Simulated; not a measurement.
**BClFH3Si: a spread of methods and bases**

How do the results and run time of BClFH3Si respond when the settings are drawn wide?

Method: the settings change from run to run; program: unnamed code, Gaussian basis.

**1. The geometry**

The structure was relaxed beforehand with PBE0-D4 in a triple-zeta def2 set.

SMILES `B[SiH](F)Cl`, 7 atoms, charge 0, spin multiplicity 1.

Atoms are counted from 1 here; the program's logs count them from 0.

Bond lengths: B1–Si2 1.998 Å, B1–H5 1.194 Å, B1–H6 1.193 Å, Si2–F3 1.595 Å, Si2–Cl4 2.059 Å, Si2–H7 1.480 Å. Angles: Si2–B1–H5 119.9°, Si2–B1–H6 121.0°, H5–B1–H6 118.9°, B1–Si2–F3 113.8°, B1–Si2–Cl4 100.6°, B1–Si2–H7 119.1°, F3–Si2–Cl4 108.4°, F3–Si2–H7 106.4°, Cl4–Si2–H7 107.9°.

Coordinates:

```xyz
7
charge 0, multiplicity 1
B     0.4153    0.9824    0.5845
Si   -0.4361   -0.5418   -0.3864
F    -0.7107   -0.2485   -1.9305
Cl    1.0513   -1.9584   -0.2467
H     0.3434    1.0447    1.7750
H     1.0787    1.7872    0.0047
H    -1.6807   -1.1337    0.1537
```

**2. HSE06/ANO-RCC-VTZP**

This run has finite nuclei.

The input, in.yaml:

```yaml
crystal:
  periodic: [false, false, false]
  atoms:
    - {symbol: B, position_ang: [0.415261, 0.982441, 0.584528]}
    - {symbol: Si, position_ang: [-0.436144, -0.541798, -0.386429]}
    - {symbol: F, position_ang: [-0.710721, -0.248526, -1.930489]}
    - {symbol: Cl, position_ang: [1.051278, -1.958397, -0.246741]}
    - {symbol: H, position_ang: [0.343394, 1.044734, 1.774975]}
    - {symbol: H, position_ang: [1.078732, 1.787226, 0.004711]}
    - {symbol: H, position_ang: [-1.680699, -1.133680, 0.153743]}
basis:
  gaussian: {orbitals: ANO-RCC-VTZP, nuclear_model: gaussian}
hamiltonian: {xc: {name: HSE06}}
output: {forces: true}
```

On the command line:

```sh
$ dft run in.yaml --threads 2 --pin off --events-out ev --progress --plain --max-ram 4352MiB
```

Standard output:

```text
Functional definition: HSE06
  name "HSE06"
  cite "Heyd, Scuseria & Ernzerhof, J. Chem. Phys. 118, 8207 (2003) doi:10.1063/1.1564060"
  cite "Krukau, Vydrov, Izmaylov & Scuseria, J. Chem. Phys. 125, 224106 (2006) doi:10.1063/1.2404663"
  cite "Heyd & Scuseria, J. Chem. Phys. 120, 7274 (2004) doi:10.1063/1.1668634"
  cite "Ernzerhof & Perdew, J. Chem. Phys. 109, 3313 (1998) doi:10.1063/1.476928"
  cite "Perdew, Burke & Ernzerhof, Phys. Rev. Lett. 77, 3865 (1996) doi:10.1103/PhysRevLett.77.3865"
  parent pbe
  parameter a = 0.25
  parameter omega = 0.11/bohr
  # The whole range is PBE's own exchange, as in plane waves. The composition of these papers is wPBEh.
  exchange = pbe_x - a*pbe_x_sr(omega) + a*exact_x_sr(omega)
  correlation = pbe_c
1387 factors; their error is unknown
93 factors; integrals over basis functions are off by at most 2.0e-6 eV
mean field evaluation 1: about -23890.7007 eV, gradient 3.4e1 eV
mean field evaluation 2: about -23889.0255 eV, gradient 5.1e1 eV
mean field evaluation 4: about -23892.7868 eV, gradient 1.2e0 eV
mean field evaluation 8: about -23892.7916 eV, gradient 2.4e-2 eV
mean field evaluation 16: about -23892.9271 eV, gradient 4.4e-5 eV
mean field -23892.92707012 eV, -878.0488746192 hartree, gradient 4.4e-5 eV, S^2 0.000000; 0 other end points of the search recorded, 0 dependent functions left out
the calculation of the forces begins
reference -23892.92712624 eV, -878.0488766815 hartree; 24, 24 occupied and 146, 146 virtual orbitals, 1387 factors
Total energy: -23892.92712624 eV, -878.0488766815 hartree
Relativity: scalar
Atom 0 at     0.415261     0.982441     0.584528 Å, force     0.025053     0.038763     0.026582 eV/Å
Atom 1 at    -0.436144    -0.541798    -0.386429 Å, force    -0.032135     0.015404     0.264682 eV/Å
Atom 2 at    -0.710721    -0.248526    -1.930489 Å, force    -0.044702     0.040179    -0.257021 eV/Å
Atom 3 at     1.051278    -1.958397    -0.246741 Å, force     0.064826    -0.071748    -0.003142 eV/Å
Atom 4 at     0.343394     1.044734     1.774975 Å, force    -0.000502    -0.000682    -0.028237 eV/Å
Atom 5 at     1.078732     1.787226     0.004711 Å, force    -0.016084    -0.017794     0.009733 eV/Å
Atom 6 at    -1.680699    -1.133680     0.153743 Å, force     0.003543    -0.004121    -0.012598 eV/Å
Dipole moment:    -0.113263     0.208369     0.270799 e Å
```

It took 8 s on 2 threads of Arm Neoverse V2, shared host; peak memory 0.53 GiB.

Largest force 0.267 eV/Å, dipole 1.73 D.

**3. revPBE/cc-pVTZ-DK**

This run has atoms shaken by 0.15 Å, the search for lower states set to full.

The input, in.yaml:

```yaml
crystal:
  periodic: [false, false, false]
  atoms:
    - {symbol: B, position_ang: [0.429383, 0.868892, 0.531800]}
    - {symbol: Si, position_ang: [-0.568740, -0.582913, -0.390356]}
    - {symbol: F, position_ang: [-0.757298, -0.383273, -1.707480]}
    - {symbol: Cl, position_ang: [1.068715, -2.082418, -0.166633]}
    - {symbol: H, position_ang: [0.138194, 0.895497, 1.671140]}
    - {symbol: H, position_ang: [1.237618, 1.807923, 0.247623]}
    - {symbol: H, position_ang: [-1.682009, -1.173717, -0.018947]}
basis:
  gaussian: {orbitals: cc-pVTZ-DK}
hamiltonian: {xc: {name: revPBE}}
scf: {lower_state_search: full}
```

Same command.

Standard output:

```text
Functional definition: revPBE
  name "revPBE"
  cite "Zhang & Yang, Phys. Rev. Lett. 80, 890 (1998) doi:10.1103/PhysRevLett.80.890"
  cite "Perdew, Burke & Ernzerhof, Phys. Rev. Lett. 77, 3865 (1996) doi:10.1103/PhysRevLett.77.3865"
  parameter kappa = 1.245
  parameter beta = 0.06672455060314922
  exchange = pbe_x(kappa = kappa, mu = beta*pi^2/3)
  correlation = pbe_c(beta = beta)
1086 factors; their error is unknown
mean field evaluation 1: about -23892.8411 eV, gradient 4.3e1 eV
mean field evaluation 2: about -23889.9977 eV, gradient 6.5e1 eV
mean field evaluation 4: about -23896.2457 eV, gradient 2.3e0 eV
mean field evaluation 8: about -23896.2069 eV, gradient 3.1e-1 eV
mean field evaluation 16: about -23892.7811 eV, gradient 4.3e1 eV
mean field -23896.20705385 eV, -878.1694117981 hartree, gradient 6.3e-5 eV, S^2 0.000000; 0 other end points of the search recorded, 0 dependent functions left out
reference -23896.20710304 eV, -878.1694136058 hartree; 24, 24 occupied and 146, 146 virtual orbitals, 1086 factors
Total energy: -23896.20710304 eV, -878.1694136058 hartree
Relativity: scalar
```

Wall time 1.6 s (2 threads of Arm Neoverse V2, shared host); peak memory 0.37 GiB.

**4. SVWN5/ANO-RCC-VTZP**

The input, in.yaml:

```yaml
crystal:
  periodic: [false, false, false]
  atoms:
    - {symbol: B, position_ang: [0.415261, 0.982441, 0.584528]}
    - {symbol: Si, position_ang: [-0.436144, -0.541798, -0.386429]}
    - {symbol: F, position_ang: [-0.710721, -0.248526, -1.930489]}
    - {symbol: Cl, position_ang: [1.051278, -1.958397, -0.246741]}
    - {symbol: H, position_ang: [0.343394, 1.044734, 1.774975]}
    - {symbol: H, position_ang: [1.078732, 1.787226, 0.004711]}
    - {symbol: H, position_ang: [-1.680699, -1.133680, 0.153743]}
basis:
  gaussian: {orbitals: ANO-RCC-VTZP}
hamiltonian: {xc: {name: SVWN5}}
```

Same command.

Standard output:

```text
Functional definition: SVWN5
  name "SVWN5"
  cite "Dirac, Proc. Camb. Phil. Soc. 26, 376 (1930) doi:10.1017/S0305004100016108"
  cite "Slater, Phys. Rev. 81, 385 (1951) doi:10.1103/PhysRev.81.385"
  cite "Vosko, Wilk & Nusair, Can. J. Phys. 58, 1200 (1980) doi:10.1139/p80-159"
  exchange = slater_x
  correlation = vwn5_c
1332 factors; their error is unknown
mean field evaluation 1: about -23802.9390 eV, gradient 4.0e1 eV
mean field evaluation 2: about -23797.6754 eV, gradient 7.3e1 eV
mean field evaluation 4: about -23806.3179 eV, gradient 3.2e0 eV
mean field evaluation 8: about -23806.3484 eV, gradient 1.1e-1 eV
mean field evaluation 16: about -23806.3226 eV, gradient 1.3e-4 eV
mean field -23806.32261608 eV, -874.8662196359 hartree, gradient 1.3e-5 eV, S^2 0.000000; 0 other end points of the search recorded, 0 dependent functions left out
reference -23806.32266963 eV, -874.8662216038 hartree; 24, 24 occupied and 146, 146 virtual orbitals, 1332 factors
Total energy: -23806.32266963 eV, -874.8662216038 hartree
Relativity: scalar
```

Wall time 2.2 s (2 threads of Arm Neoverse V2, shared host); peak memory 0.37 GiB.

**5. RPBE/aug-cc-pVDZ**

Set apart from the defaults: multiplicity 3, a point charge of 2.00 e beside it, relativity set to scalar.

Changes to in.yaml since step 4:

```diff
@@ -11,3 +11,5 @@
 basis:
-  gaussian: {orbitals: ANO-RCC-VTZP}
-hamiltonian: {xc: {name: SVWN5}}
+  gaussian: {orbitals: aug-cc-pVDZ, point_charges: [{charge: 2.00, position_ang: [5.674, 0.179, 0.633]}]}
+magnetization: {spin_polarized: true, initial_magnetization: 2}
+hamiltonian: {xc: {name: RPBE}, pseudopotentials: {relativity: scalar}}
+output: {forces: true}
```

The command is unchanged.

Standard output:

```text
Functional definition: RPBE
  name "RPBE"
  cite "Hammer, Hansen & Nørskov, Phys. Rev. B 59, 7413 (1999) doi:10.1103/PhysRevB.59.7413"
  cite "Perdew, Burke & Ernzerhof, Phys. Rev. Lett. 77, 3865 (1996) doi:10.1103/PhysRevLett.77.3865"
  parameter kappa = 0.804
  parameter beta = 0.06672455060314922
  exchange = rpbe_x(kappa = kappa, mu = beta*pi^2/3)
  correlation = pbe_c(beta = beta)
1231 factors; their error is unknown
mean field evaluation 1: about -23879.0207 eV, gradient 3.9e1 eV
mean field evaluation 2: about -23817.4884 eV, gradient 8.9e1 eV
mean field evaluation 4: about -23890.4060 eV, gradient 5.8e0 eV
mean field evaluation 8: about -23890.6819 eV, gradient 2.4e-1 eV
mean field evaluation 16: about -23890.6260 eV, gradient 1.1e-3 eV
mean field evaluation 32: about -23890.4685 eV, gradient 1.9e0 eV
mean field -23890.62598027 eV, -877.9643111270 hartree, gradient 1.4e-5 eV, S^2 2.004786; 6 other end points of the search recorded, 0 dependent functions left out
the calculation of the forces begins
reference -23890.62606267 eV, -877.9643141550 hartree; 25, 23 occupied and 102, 104 virtual orbitals, 1231 factors
Total energy: -23890.62606267 eV, -877.9643141550 hartree
Relativity: scalar
Atom 0 at     0.415261     0.982441     0.584528 Å, force     1.479018     1.280413     1.032131 eV/Å
Atom 1 at    -0.436144    -0.541798    -0.386429 Å, force    -0.365845    -0.446425     0.729849 eV/Å
Atom 2 at    -0.710721    -0.248526    -1.930489 Å, force    -0.109303     0.498768    -1.599674 eV/Å
Atom 3 at     1.051278    -1.958397    -0.246741 Å, force     0.716584    -0.908420    -0.013444 eV/Å
Atom 4 at     0.343394     1.044734     1.774975 Å, force    -0.627390    -0.668744     0.438471 eV/Å
Atom 5 at     1.078732     1.787226     0.004711 Å, force    -0.144026     0.128706    -1.072818 eV/Å
Atom 6 at    -1.680699    -1.133680     0.153743 Å, force    -0.383872     0.038939     0.472073 eV/Å
Dipole moment:    -1.195184    -0.396817    -0.144082 e Å
```

Run time: 6.5 s. Hardware: 2 threads of Arm Neoverse V2, shared host; peak memory 0.37 GiB.

Largest force 2.212 eV/Å, dipole 6.09 D, ⟨S²⟩ 2.005.

**6. B3LYP5/ANO-RCC-VTZP**

Set apart from the defaults: charge +1, multiplicity 2, atoms shaken by 0.08 Å, a grid of angular degree 23.

The input, in.yaml:

```yaml
crystal:
  periodic: [false, false, false]
  atoms:
    - {symbol: B, position_ang: [0.580624, 0.927075, 0.463063]}
    - {symbol: Si, position_ang: [-0.431385, -0.481694, -0.379362]}
    - {symbol: F, position_ang: [-0.636504, -0.293173, -1.846249]}
    - {symbol: Cl, position_ang: [1.184603, -1.919195, -0.207914]}
    - {symbol: H, position_ang: [0.246682, 0.998987, 1.694990]}
    - {symbol: H, position_ang: [1.062803, 1.677030, -0.017408]}
    - {symbol: H, position_ang: [-1.701434, -1.171222, 0.060945]}
basis:
  gaussian: {orbitals: ANO-RCC-VTZP, final_grid: {core_spheres: 8, valence_spheres: 7, degree: 23}}
total_charge: 1
magnetization: {spin_polarized: true, initial_magnetization: 1}
hamiltonian: {xc: {name: B3LYP5}}
```

The command is unchanged.

Standard output:

```text
Functional definition: B3LYP5
  name "B3LYP5"
  cite "Stephens, Devlin, Chabalowski & Frisch, J. Phys. Chem. 98, 11623 (1994) doi:10.1021/j100096a001"
  cite "Becke, Phys. Rev. A 38, 3098 (1988) doi:10.1103/PhysRevA.38.3098"
  cite "Lee, Yang & Parr, Phys. Rev. B 37, 785 (1988) doi:10.1103/PhysRevB.37.785"
  cite "Vosko, Wilk & Nusair, Can. J. Phys. 58, 1200 (1980) doi:10.1139/p80-159"
  parameter a0 = 0.2
  parameter ax = 0.72
  parameter ac = 0.81
  exchange = (1 - a0 - ax)*slater_x + ax*b88_x + a0*exact_x
  correlation = (1 - ac)*vwn5_c + ac*lyp_c
1359 factors; their error is unknown
mean field evaluation 1: about -23881.5906 eV, gradient 4.9e1 eV
mean field evaluation 2: about -23842.2347 eV, gradient 1.1e2 eV
mean field evaluation 4: about -23888.7881 eV, gradient 7.0e0 eV
mean field evaluation 8: about -23889.1788 eV, gradient 2.3e-1 eV
mean field evaluation 16: about -23889.2832 eV, gradient 6.1e-3 eV
mean field evaluation 32: about -23889.2289 eV, gradient 2.7e0 eV
mean field -23889.28323504 eV, -877.9149661499 hartree, gradient 1.6e-5 eV, S^2 0.759027; 2 other end points of the search recorded, 0 dependent functions left out
reference -23889.28353214 eV, -877.9149770681 hartree; 24, 23 occupied and 146, 147 virtual orbitals, 1359 factors
Total energy: -23889.28353214 eV, -877.9149770681 hartree
Relativity: scalar
```

It took 9 s on 2 threads of Arm Neoverse V2, shared host; peak memory 0.56 GiB.

⟨S²⟩ 0.759.

(Part 1 of 2 ends here.)
